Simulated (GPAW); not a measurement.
Runs of GPAW 26.7.0 on BaTiO3. Symmetry: Pm-3m, No. 221, cubic system. The conventional cell has a = 4.006 Å, b = 4.006 Å, c = 4.006 Å, α = 90.00°, β = 90.00°, γ = 90.00°. Ba (site symmetry m-3m) is surrounded by 12 O at 2.83 Å. Ti (site symmetry m-3m) has 6 O at 2.00 Å as nearest neighbours. O (site symmetry 4/mmm) is surrounded by 2 Ti at 2.00 Å. 

```tsv
cell	target pressure	gap on the mesh (eV)	pressure (GPa)
relaxed to 5 GPa	5 GPa	1.90	5.0
relaxed to 10 GPa	10 GPa	(b)	9.9
relaxed to 20 GPa	20 GPa	1.94	20.0
relaxed to 30 GPa	30 GPa	(a)	30.0
relaxed to 2 GPa	2 GPa	1.89	2.2
```

Alike in all rows: task relaxation of cell and atoms; level PBEsol; potentials or basis PAW data sets generated in the run's folder for this functional, pw; no spin polarisation; k mesh 5 × 5 × 5; cutoff (eV) 800; smearing fermi-dirac 0.05 eV.

Question: Estimate the missing entries.

Answer: (a) 1.95; (b) 1.92.

Caveats: the real-space grid changes only in steps as the cell moves; spin-orbit coupling is left out, which moves the levels of the heavy elements; an odd mesh through Γ misses points on the zone boundary, where band edges often lie.

A k mesh can miss the band edges, and the runs leave out spin-orbit coupling on Ba.

Time and hardware: 5 timed runs behind this (PBEsol cell relaxation; inputs of 5 atoms) took 77 s to 2 min of wall time each (median 1.7 min), on one thread of Arm Neoverse V1. The hosts were shared with other jobs.
